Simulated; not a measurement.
Molecular dynamics of RbAuBr3

The input (input.yaml):

```yaml
accuracy: low
crystal:
  lattice:
    - [-13.099035, 0.0, 0.0]
    - [0.0, -7.476805, 0.0]
    - [-4.390753, 0.0, 7.620615]
  atoms:
    - { symbol: Rb, position: [0.7338, 0.5, 0.2544] }
    - { symbol: Rb, position: [0.2662, 0.5, 0.7456] }
    - { symbol: Au, position: [0.5, 0.5, 0.0] }
    - { symbol: Au, position: [0.0, 0.5, 0.5] }
    - { symbol: Br, position: [0.2077, 0.5, 0.3709] }
    - { symbol: Br, position: [0.7923, 0.5, 0.6291] }
    - { symbol: Br, position: [0.9568, 0.7635, 0.8362] }
    - { symbol: Br, position: [0.0432, 0.7635, 0.1638] }
    - { symbol: Br, position: [0.0432, 0.2365, 0.1638] }
    - { symbol: Br, position: [0.9568, 0.2365, 0.8362] }
    - { symbol: Rb, position: [0.2338, 0.0, 0.2544] }
    - { symbol: Rb, position: [0.7662, 0.0, 0.7456] }
    - { symbol: Au, position: [0.0, 0.0, 0.0] }
    - { symbol: Au, position: [0.5, 0.0, 0.5] }
    - { symbol: Br, position: [0.7077, 0.0, 0.3709] }
    - { symbol: Br, position: [0.2923, 0.0, 0.6291] }
    - { symbol: Br, position: [0.4568, 0.2635, 0.8362] }
    - { symbol: Br, position: [0.5432, 0.2635, 0.1638] }
    - { symbol: Br, position: [0.5432, 0.7365, 0.1638] }
    - { symbol: Br, position: [0.4568, 0.7365, 0.8362] }
basis:
  ecutwfc: 420.0
kpoints:
  mp_grid: { grid: [2, 2, 2] }
hamiltonian:
  xc: pbe
  dispersion: d3bj
scf:
  occupations: { method: fermi_dirac, width: 0.3 }
  lower_state_search: "off"
md:
  timestep: 2.25
  n_steps: 150
  ensemble: nvt_langevin
  temperature: 3500.0
  initial_velocities: maxwell_boltzmann
  seed: 886975
  friction: 0.02
```

Run as:

```bash
$ dft run input.yaml --threads 4 --pin off --max-ram 10240MiB --backend cpu --events-out ev --progress --plain --runs-dir out
```

It starts from an unrelaxed structure (largest force component 0.71 eV/Å).

Output, in part (step lines):

```
md step     0: t =     0.00 fs  T =  3325.0 K  F+E_penalty+E_count = -99086.78849007 eV  E_kin = 8.595790 eV  (8 SCF iters)
md step     1: t =     2.25 fs  T =  3066.8 K  F+E_penalty+E_count = -99086.77869793 eV  E_kin = 7.928205 eV  (7 SCF iters)
md step     2: t =     4.50 fs  T =  3141.4 K  F+E_penalty+E_count = -99086.73548140 eV  E_kin = 8.121067 eV  (7 SCF iters)
md step     3: t =     6.75 fs  T =  3423.9 K  F+E_penalty+E_count = -99086.65697569 eV  E_kin = 8.851528 eV  (7 SCF iters)
md step     4: t =     9.00 fs  T =  3447.6 K  F+E_penalty+E_count = -99086.55071220 eV  E_kin = 8.912648 eV  (7 SCF iters)
md step     5: t =    11.25 fs  T =  3576.5 K  F+E_penalty+E_count = -99086.43219078 eV  E_kin = 9.246066 eV  (5 SCF iters)
md step     6: t =    13.50 fs  T =  3558.4 K  F+E_penalty+E_count = -99086.31106571 eV  E_kin = 9.199231 eV  (6 SCF iters)
md step     7: t =    15.75 fs  T =  3707.6 K  F+E_penalty+E_count = -99086.17269600 eV  E_kin = 9.584935 eV  (6 SCF iters)
[... lines left out ...]
md step   150: t =   337.50 fs  T =  4961.7 K  F+E_penalty+E_count = -99081.13716677 eV  E_kin = 12.827091 eV  (9 SCF iters)
```

The steps, from the saved trajectory:

| time (fs) | T (K) | potential energy less start (eV) |
| --- | --- | --- |
| 0.0 | 3325 | 0.000 |
| 11.2 | 3577 | 0.356 |
| 22.5 | 4020 | 1.141 |
| 33.8 | 3514 | 2.699 |
| 45.0 | 3276 | 3.575 |
| 56.2 | 3114 | 3.271 |
| 67.5 | 2505 | 3.371 |
| 78.8 | 2870 | 3.562 |
| 90.0 | 3276 | 3.988 |
| 101.2 | 3819 | 4.859 |
| 112.5 | 3375 | 5.571 |
| 123.8 | 3094 | 5.519 |
| 135.0 | 3761 | 5.165 |
| 146.2 | 3451 | 4.959 |
| 157.5 | 2628 | 4.914 |
| 168.8 | 2959 | 4.663 |
| 180.0 | 3227 | 4.712 |
| 191.2 | 3454 | 4.810 |
| 202.5 | 3483 | 5.170 |
| 213.8 | 3893 | 5.561 |
| 225.0 | 3563 | 5.805 |
| 236.2 | 4119 | 5.235 |
| 247.5 | 3558 | 4.463 |
| 258.8 | 3160 | 4.252 |
| 270.0 | 3826 | 4.226 |
| 281.2 | 4519 | 4.745 |
| 292.5 | 3227 | 5.372 |
| 303.8 | 4175 | 5.693 |
| 315.0 | 4739 | 5.635 |
| 326.2 | 4165 | 5.441 |
| 337.5 | 4962 | 5.651 |

All steps were run. A run of 0.34 ps of so small a system gives no equilibrium averages. Limits of this set-up: coarse k mesh, low accuracy level.

Mean squared displacements from the first frame to the last, about the centre of mass: Rb 1.16 Å², Au 0.49 Å², Br 0.77 Å².

Last frame:

```xyz
20
Lattice="-13.0990 0.0000 0.0000 0.0000 -7.4768 0.0000 -4.3908 0.0000 7.6206" Properties=species:S:1:pos:R:3
Rb -10.509 -3.126 2.793
Rb -6.524 -3.610 5.672
Au -6.545 -3.538 -0.039
Au -2.268 -3.842 4.125
Br -4.502 -3.808 3.166
Br -12.979 -3.947 5.544
Br -15.428 -5.946 6.095
Br 0.444 -5.646 1.382
Br -1.046 -1.498 0.931
Br -15.872 -2.444 7.020
Rb -4.431 1.165 1.615
Rb -12.729 -0.427 6.946
Au -0.277 -0.370 -0.900
Au -8.035 -0.298 3.571
Br -10.313 0.472 3.131
Br -5.290 -0.596 4.029
Br -9.611 -1.792 6.360
Br -7.252 -1.810 1.503
Br -7.649 -5.020 1.748
Br -10.484 -5.900 5.929
```

The run took 37 min on 4 threads of Intel(R) Xeon(R) Processor @ 2.70GHz, with other jobs on the host, peak memory 2.9 GiB.
